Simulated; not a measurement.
# Se: response to strain

Se is deformed so: equal xx and yy strain of -3 %. What stress and forces result, by LAPW, PAW and all-electron datasets made for the crystal?

Program: an electronic-structure code. Level of theory: DFT PBE, scalar-relativistic. These are calculated values, not measurements.

## 1. The system as given

It takes space group P3_221 (No. 154, trigonal). The conventional cell has a = 4.355 Å, b = 4.355 Å, c = 4.949 Å, α = 90.00°, β = 90.00°, γ = 120.00°. Se (site symmetry 2) is surrounded by 2 Se at 2.32 Å.

Structure file:

```xyz
3
Lattice="4.3552 0.0000 0.0000 -2.1776 3.7717 0.0000 0.0000 0.0000 4.9494" Properties=species:S:1:pos:R:3 pbc="T T T"
Se    0.9451    0.0000    0.8249
Se   -0.4725    0.8185    4.1245
Se    1.7050    2.9532    2.4747
```

Atoms are numbered in the order of the input: Se1, Se2, Se3.

## 2. The deformed structure

Space group P3_221 before, P3_221 after.

## 3. LAPW, all electrons

input.yaml reads:

```yaml
crystal:
  lattice:
    - [4.2245145873, 0.0, 0.0]
    - [-2.1122572936, 3.6585369512, 0.0]
    - [0.0, 0.0, 4.94945]
  atoms:
    - { symbol: Se, position: [0.217, 0.0, 0.1666666667] }
    - { symbol: Se, position: [0.0, 0.217, 0.8333333333] }
    - { symbol: Se, position: [0.783, 0.783, 0.5] }
kpoints:
  mp_grid: { grid: [8, 8, 6] }
  band_path:
    path:
      - [0.0, 0.0, 0.0]
      - [0.5, 0.0, 0.0]
      - [0.3333333333, 0.3333333333, 0.0]
      - [0.0, 0.0, 0.0]
      - [0.0, 0.0, 0.5]
      - [0.5, 0.0, 0.5]
      - [0.3333333333, 0.3333333333, 0.5]
      - [0.0, 0.0, 0.5]
      - [0.5, 0.0, 0.5]
    npoints: 5
scf:
  occupations: { method: fermi_dirac, width: 0.03 }
hamiltonian:
  xc: pbe
  pseudopotentials: { kind: all_electron, lapw: { basis_error: 0.0005 } }
output:
  forces: true
  stress: true
  eigenvalues: true
```

Run with:

```console
> dft run input.yaml --threads 1 --pin off --max-ram 4096MiB --backend cpu --events-out ev --progress --plain --runs-dir out
```

What it wrote, shortened:

```text
LAPW: plane waves up to 10.095 Å⁻¹, error target 5.0e-4 eV per atom; small_component_spin mean_spin; Se in spheres of 1.145 Å, 24 of its electrons in bands, Dirac shells []
[...]
Pseudopotentials: kind: all_electron
Pseudopotential: Se, LAPW, valence charge 24, Koelling and Harmon's equation, gaussian nucleus
Functional definition: PBE
[...]
Crystal: 3 atoms, lattice volume = 76.496 Å³
Basis set: ecut = 388.2698185181367 eV, 1323 PW (Γ), exchange–correlation at level 2
Bands: 44, of which v1, the nominal top of the filled ones, is band 36 counted from 1 (35 counted from 0)
Symmetry: 6 space group operations
Space group: P3221 (ITA 154), of the structure as read, at distance tolerance 4.2e-5 Å
k-points: 50 of 384 (time reversal used)
[...]
SCF iter   1: F=—  HF=-198376.751569 eV  |F-HF|=—  |Δ(HF+E_count)|=         —  Δρ=2.24e-2  dr2=2.66e-1  ethr=3.70e-4  ⟨swp⟩=2.5  Hψ=13750  notcnv=0
[...]
the basis was enlarged: its passes take 761.0 KiB over the memory plan, 1 of 1 planned eigensolver slots
[...]
SCF iter   8: F=-198376.688958 eV  HF=-198376.688958 eV  |F-HF|=1.55e-7  |Δ(HF+E_count)|=   4.21e-6  Δρ=8.79e-6  dr2=7.20e-8  ethr=2.28e-9  ⟨swp⟩=3.0  Hψ=6397  notcnv=0
[...]
NSCF: frozen V_eff on 41 k-points
SCF converged after 8 iterations
Free energy (F): -198376.688958 eV
[...]
E sigma→0 (E₀):  -198376.688958 eV
Fermi energy:    8.929901 eV
[...]
--- Forces (eV/Å), atoms counted from 1 ---
  atom   1  Se     1.80804861    -0.00000000    -0.00000000
  atom   2  Se    -0.90402431     1.56581603     0.00000000
  atom   3  Se    -0.90402431    -1.56581603     0.00000000
[...]
--- Stress (GPa, compression-positive) ---
        7.809040      -0.000000      -0.000000
       -0.000000       7.809040      -0.000000
       -0.000000      -0.000000      12.316656
  P = ⅓ Tr σ = 9.3116 GPa (93.116 kbar)
--- Band table (eV; the first three rows and the last of 50) ---
[...]
```

It took 2 min on 1 thread of Arm Neoverse V1, shared host; peak memory 0.51 GiB.

Result: pressure 9.31 GPa; gap 0.79 eV, indirect from L–H to H; largest force 1.808 eV/Å.

## 4. PAW with frozen cores

input.yaml reads:

```yaml
crystal:
  lattice:
    - [4.2245145873, 0.0, 0.0]
    - [-2.1122572936, 3.6585369512, 0.0]
    - [0.0, 0.0, 4.94945]
  atoms:
    - { symbol: Se, position: [0.217, 0.0, 0.1666666667] }
    - { symbol: Se, position: [0.0, 0.217, 0.8333333333] }
    - { symbol: Se, position: [0.783, 0.783, 0.5] }
kpoints:
  mp_grid: { grid: [8, 8, 6] }
scf:
  occupations: { method: fermi_dirac, width: 0.03 }
hamiltonian:
  xc: pbe
  pseudopotentials: { kind: paw }
output:
  forces: true
  stress: true
  eigenvalues: true
  efg: { contact_densities: true }
  write_density: true
  write_potential: true
  elf: true
  volumetric_format: npy
```

Run with:

```console
> dft run input.yaml --threads 1 --pin off --max-ram 4096MiB --backend cpu --events-out ev --progress --plain --runs-dir out
```

What it wrote, shortened:

```text
[...]
Pseudopotentials: kind: paw
Pseudopotential: Se, paw, valence charge 16, recommended cutoff 420 eV (normal)
[... 1 set-up line as earlier in the session ...]
[...]
Crystal: 3 atoms, lattice volume = 76.496 Å³
Basis set: ecut = 420 eV, 1475 PW (Γ), exchange–correlation on 60×60×72 points (8 copies of the dense FFT grid, shifted against one another)
Bands: 29, of which v1, the nominal top of the filled ones, is band 24 counted from 1 (23 counted from 0)
[... 2 set-up lines as earlier in the session ...]
k-points: 50 of 384 (time reversal used)
[...]
SCF iter   1: F=—  HF=-16406.919618 eV  |F-HF|=—  |Δ(HF+E_count)|=         —  Δρ=1.84e-3  dr2=1.72e-3  ethr=1.77e-3  ⟨swp⟩=6.2  Hψ=6334  notcnv=0
[...]
  atom   1  Se     1.81556507    -0.00000000    -0.00000000
  atom   2  Se    -0.90778253     1.57232547     0.00000000
  atom   3  Se    -0.90778253    -1.57232547     0.00000000
[...]
--- Stress (GPa, compression-positive) ---
        7.821944      -0.000000      -0.000000
       -0.000000       7.821944      -0.000000
       -0.000000      -0.000000      12.349081
  P = ⅓ Tr σ = 9.3310 GPa (93.310 kbar)
--- PAW observables at the nuclei: V_zz in 10²¹ V/m², potentials from the cell's mean, atoms counted from 1 ---
  atom   1  Se V_zz =   -49.112542   η = 0.4317   by run symmetry: allowed
            electrostatic potential = -4708.612351 V   contact ρ = 262902.253123 e/Å³
  atom   2  Se V_zz =   -49.112542   η = 0.4317   by run symmetry: allowed
            electrostatic potential = -4708.612351 V   contact ρ = 262902.253124 e/Å³
  atom   3  Se V_zz =   -49.112542   η = 0.4317   by run symmetry: allowed
            electrostatic potential = -4708.612351 V   contact ρ = 262902.253124 e/Å³
--- Band table (eV; the first three rows and the last of 50) ---
[...]
```

Wall time 14 s (1 thread of Arm Neoverse V1, shared host); peak memory 0.37 GiB.

In short: pressure 9.33 GPa; gap on the k mesh 0.97 eV; largest force 1.816 eV/Å; Vzz Se1 -49.1 (η = 0.43) (10²¹ V/m²).

Density in a lattice plane of the grid's cell (edges 4.22 and 4.95 Å, at 0.000 of the third edge), which holds Se.

Ten even steps from '0' (0.02 e/Å³) to '9' (35.88 e/Å³):
```
00000000000000000000
00000000000000000000
00000000000000000000
00000000000000000000
00000000000000000000
00000000000000000000
00000000000000000000
00000000000000000000
00000000000000000000
00000000000000000000
00000000000000000000
00000000000000000000
00000000000000000000
00000000000000000000
00012210000000000000
00148731000000000000
00159841000000000000
00024420000000000000
00001100000000000000
00000000000000000000
```
Columns run along the first of these edges and rows up along the second, over one cell in 20 and 20 even steps from the bottom left corner. Atoms in the plane (fractional): Se at (0.22, 0.17).

ELF in the same plane.

Ten even steps from '0' (0.01) to '9' (0.83):
```
77776666421137999887
76654433210258999887
66543211000268999877
66532100000357888877
76532100000245678887
76532100000123567888
76532100000123567888
76532100000134677887
66532100000257888877
66542110000368999877
66554322100268999887
77766655310147999887
77777887642125788877
78887889874112456667
77755579996210123346
67531258998410001235
66521258998410000135
77643479997310112345
78877789985211345556
78888888752114788777
```
Columns run along the first of these edges and rows up along the second, over one cell in 20 and 20 even steps from the bottom left corner. Atoms in the plane (fractional): Se at (0.22, 0.17).

Both are smooth fields of the valence electrons: close to the nuclei they are not physical.

Maxima of ELF outside the ion cores: 0.90 beside Se, off the lines to its neighbours, 0.9 Å from Se; 0.71 on the Se–Se line, 1.1 Å from Se.

## 5. Datasets made for this crystal

input.yaml: that of step 4 with these lines changed.

```diff
@@ -15,3 +15,3 @@
   xc: pbe
-  pseudopotentials: { kind: paw }
+  pseudopotentials: { kind: all_electron, datasets: crystal }
 output:
@@ -21,5 +21 @@
   efg: { contact_densities: true }
-  write_density: true
-  write_potential: true
-  elf: true
-  volumetric_format: npy
```

Run with:

```console
> dft run input.yaml --threads 1 --pin off --max-ram 4096MiB --backend cpu --events-out ev --progress --plain --runs-dir out
```

What it wrote:

```text
hamiltonian.pseudopotentials.datasets: crystal makes datasets for this crystal and solves the spheres of its atoms anew in each pass: cutoff 200.0 eV, the density's 1000.0 eV; for an error of 0.50 meV an atom under PBE, 1.5 meV for the cell; an energy difference from a run of another recipe may be off by several times the error for the cell, under r2SCAN by more, where some 0.1 meV an atom stays at smaller errors; Se in spheres of 1.143 Å, 6 of its electrons in bands, 10 on its site; only band paths and densities of states list, in semicore columns, the levels of the semicore shells that are solved separately: 3d of Se
Engine: dft
[... 1 set-up line as earlier in the session ...]
Pseudopotential: Se, paw, valence charge 16, recommended cutoff 200 eV (normal), Koelling and Harmon's equation, gaussian nucleus
[... 1 set-up line as earlier in the session ...]
  parameter kappa = 0.804
  parameter beta = 0.06672455060314922
  exchange = pbe_x(kappa = kappa, mu = beta*pi^2/3)
  correlation = pbe_c(beta = beta)
Crystal: 3 atoms, lattice volume = 76.496 Å³
Basis set: ecut = 200 eV, 491 PW (Γ), exchange–correlation on 48×48×54 points (8 copies of the dense FFT grid, shifted against one another)
Bands: 13, of which v1, the nominal top of the filled ones, is band 9 counted from 1 (8 counted from 0)
[... 2 set-up lines as earlier in the session ...]
k-points: 50 of 384 (time reversal used)
Non-local potential: Se, projectors of the file, l = 0: 1, l = 1: 1
PAW form: soft (Blöchl's): semilocal exchange-correlation on the pseudo side does not see the compensation charge
PAW one-centre angular grid: Se, 110 points (default); XC on its mesh's 1841 points in the sphere
Initial density: superposition of atomic densities (neutral atoms: chi_scale 0, normalization atom)
Initial wavefunctions: pseudopotential atomic-orbital guess
Functional: x = pbe(κ = 0.804, μ = 0.2195149727645171), c = pbe(β = 0.06672455060314922)
iter 1 solved again at ethr=1.96e-3 eV; its pass at ethr=1.00e-1 eV (dr2=3.53e-1 eV) is discarded
SCF iter   1: F=—  HF=-198376.742830 eV  |F-HF|=—  |Δ(HF+E_count)|=         —  Δρ=2.81e-2  dr2=3.76e-1  ethr=1.96e-3  ⟨swp⟩=4.4  Hψ=4145  notcnv=0
preconditioner: auto → Resta (q_TF=auto, 2.144 Å⁻¹)  ε∞=4.1  [insulator: Δε(μ)=1.086 eV  Ē_g=10.166 eV  σ=0.030 eV  W_gap=1.00  n_scr=20 (ndim 8)  ℏωp=18.0 eV  f_vac=0.000  D(μ)=0.00/eV (n_scr^D=0)  ε∞_Penn≈4.1]
SCF iter   2: F=—  HF=-198376.696203 eV  |F-HF|=—  |Δ(HF+E_count)|=   4.66e-2  Δρ=1.50e-2  dr2=1.10e-1  ethr=1.96e-3  ⟨swp⟩=2.1  Hψ=1303  notcnv=0  defer=1
iter 3 solved again at ethr=1.03e-5 eV; its pass at ethr=6.09e-4 eV (dr2=1.85e-3 eV) is discarded
SCF iter   3: F=—  HF=-198376.688195 eV  |F-HF|=—  |Δ(HF+E_count)|=   8.01e-3  Δρ=1.70e-3  dr2=1.84e-3  ethr=1.03e-5  ⟨swp⟩=3.5  Hψ=3362  notcnv=0  defer=15
SCF iter   4: F=—  HF=-198376.689043 eV  |F-HF|=—  |Δ(HF+E_count)|=   8.48e-4  Δρ=7.35e-4  dr2=3.87e-4  ethr=1.02e-5  ⟨swp⟩=2.2  Hψ=1142  notcnv=0  defer=6
SCF iter   5: F=—  HF=-198376.689424 eV  |F-HF|=—  |Δ(HF+E_count)|=   3.81e-4  Δρ=1.01e-4  dr2=9.29e-6  ethr=2.15e-6  ⟨swp⟩=3.0  Hψ=1381  notcnv=0  defer=2
SCF iter   6: F=—  HF=-198376.689440 eV  |F-HF|=—  |Δ(HF+E_count)|=   1.63e-5  Δρ=3.99e-5  dr2=1.41e-6  ethr=5.16e-8  ⟨swp⟩=3.1  Hψ=1402  notcnv=0  defer=3
SCF iter   7: F=-198376.689443 eV  HF=-198376.689443 eV  |F-HF|=1.17e-7  |Δ(HF+E_count)|=   3.25e-6  Δρ=8.29e-6  dr2=7.01e-8  ethr=7.84e-9  ⟨swp⟩=3.0  Hψ=1435  notcnv=0  defer=2
SCF 1 converged in 7 iterations: F = -198376.689428 eV  dr2 = 7.01e-8
  Residual-converged pass: ⟨swp⟩=4.0  Hψ=1707  notcnv=0  max |occ|·‖R‖ = 6.4e-6 eV (tolerance 6.5e-6 eV)  dr2=7.07e-8  dr2_onsite=3.60e-8  max |Δocc| = 3.4e-12
SCF converged after 7 iterations
Free energy (F): -198376.689428 eV
Harris-Foulkes:  -198376.689428 eV  (|F-HF|=1.17e-7)
Internal energy: -198376.689428 eV  (E = F + TS)
E sigma→0 (E₀):  -198376.689428 eV
Past the cutoff: the bands carry plane waves up to 1.75 times it, of which those up to 1.5 times it add -0.000360 eV an atom, each by itself; the spheres take 0.000142 eV an atom off the energy for waves past 1.75 times it
By the cutoff:   a pressure is off by up to 0.005 GPa (1.2 times the spheres' own share and the shells' term, over an atom's volume, and 0.004 GPa: a bound that held against runs at twice the plane waves)
Past the cutoffs: a stress includes 0.0023 GPa for waves and charges beyond them, in addition to the slope of what the spheres take
In the spheres:  the bands' charges fall short by 1.8e-7 e at most (sound up to 1e-3), those of shells solved beside the bands by 5.1e-8 e (sound up to 5e-4)
Fermi energy:    8.929947 eV
--- Per-component energies (eV) ---
  The terms above E_closure are by the made datasets' own strengths, without shells solved beside the bands.
--- Forces (eV/Å), atoms counted from 1 ---
  atom   1  Se     1.80855444    -0.00000000    -0.00000000
  atom   2  Se    -0.90427722     1.56625409     0.00000000
  atom   3  Se    -0.90427722    -1.56625409     0.00000000
  max |Σ_I F_I| component: 2.22e-16 eV/Å
--- Stress (GPa, compression-positive) ---
        7.808344      -0.000000      -0.000000
        0.000000       7.808344      -0.000000
       -0.000000      -0.000000      12.317096
  P = ⅓ Tr σ = 9.3113 GPa (93.113 kbar)
  It holds what live shells' own plane waves past their cutoff add
--- PAW observables at the nuclei: V_zz in 10²¹ V/m², potentials from the cell's mean, atoms counted from 1 ---
  atom   1  Se V_zz =   -49.441678   η = 0.4329   by run symmetry: allowed
            electrostatic potential = -4708.566348 V   contact ρ = 262972.675314 e/Å³
  atom   2  Se V_zz =   -49.441678   η = 0.4329   by run symmetry: allowed
            electrostatic potential = -4708.566348 V   contact ρ = 262972.675312 e/Å³
  atom   3  Se V_zz =   -49.441678   η = 0.4329   by run symmetry: allowed
            electrostatic potential = -4708.566348 V   contact ρ = 262972.675312 e/Å³
--- Band table (eV; the first three rows and the last of 50) ---
  k-point 0: bands = ["-8.1313", "-3.6073", "-3.6073", "4.3733", "4.3733", "4.4991", "6.1145", "6.1145", "7.9980", "10.5140", "10.5140"]
  k-point 1: bands = ["-7.9914", "-4.8578", "-2.3370", "3.8693", "4.5714", "4.6575", "6.2256", "6.3157", "7.7705", "10.2055", "10.3134"]
  k-point 2: bands = ["-7.5754", "-5.9763", "-1.2518", "3.2413", "4.7432", "4.8297", "6.4675", "6.7526", "7.2604", "9.7983", "9.9435"]
  k-point 49: bands = ["-6.4632", "-6.4103", "-2.0904", "2.0456", "3.1379", "3.2052", "6.9675", "7.8317", "8.4198", "9.4202", "11.4621"]
```

Run time: 10 s. Hardware: 1 thread of Arm Neoverse V1, shared host; peak memory 0.43 GiB.

Result: pressure 9.31 GPa; gap on the k mesh 0.99 eV; largest force 1.809 eV/Å; Vzz Se1 -49.4 (η = 0.43) (10²¹ V/m²).

## 6. Side by side

Stress (GPa, compression positive):

| method | xx | yy | zz | yz | xz | xy |
| --- | --- | --- | --- | --- | --- | --- |
| LAPW | 7.81 | 7.81 | 12.32 | 0.00 | 0.00 | 0.00 |
| PAW | 7.82 | 7.82 | 12.35 | 0.00 | 0.00 | 0.00 |
| crystal datasets | 7.81 | 7.81 | 12.32 | 0.00 | 0.00 | 0.00 |

Forces (eV/Å):

| atom | LAPW x | LAPW y | LAPW z | PAW x | PAW y | PAW z | crystal datasets x | crystal datasets y | crystal datasets z |
| --- | --- | --- | --- | --- | --- | --- | --- | --- | --- |
| Se1 | 1.808 | 0.000 | 0.000 | 1.816 | 0.000 | 0.000 | 1.809 | 0.000 | 0.000 |
| Se2 | -0.904 | 1.566 | 0.000 | -0.908 | 1.572 | 0.000 | -0.904 | 1.566 | 0.000 |
| Se3 | -0.904 | -1.566 | 0.000 | -0.908 | -1.572 | 0.000 | -0.904 | -1.566 | 0.000 |

```
          method  pressure (GPa)  gap on the k mesh (eV)  largest force (eV/Å)  Vzz Se1 (10²¹ V/m²)  SCF cycles, all passes
            LAPW            9.31                    0.99                 1.808                    –                       8
             PAW            9.33                    0.97                 1.816               -49.11                       6
crystal datasets            9.31                    0.99                 1.809               -49.44                       7
```

## 7. Results

```
                                 quantity                                           value
                                 pressure  LAPW 9.31, PAW 9.33, crystal datasets 9.31 GPa
largest shear or deviatoric stress (LAPW)                                        3.01 GPa
```

**Reading.** The largest part of the stress beyond the pressure is 3.01 GPa in size, in the zz component; the atoms are carried along and not relaxed. No run of the undeformed cell stands beside it, so the pressure holds what the given cell had before the change. PAW: stress within 0.03 GPa of LAPW, forces within 8 meV/Å. Crystal datasets: stress within 0.01 GPa of LAPW, forces within 1 meV/Å.
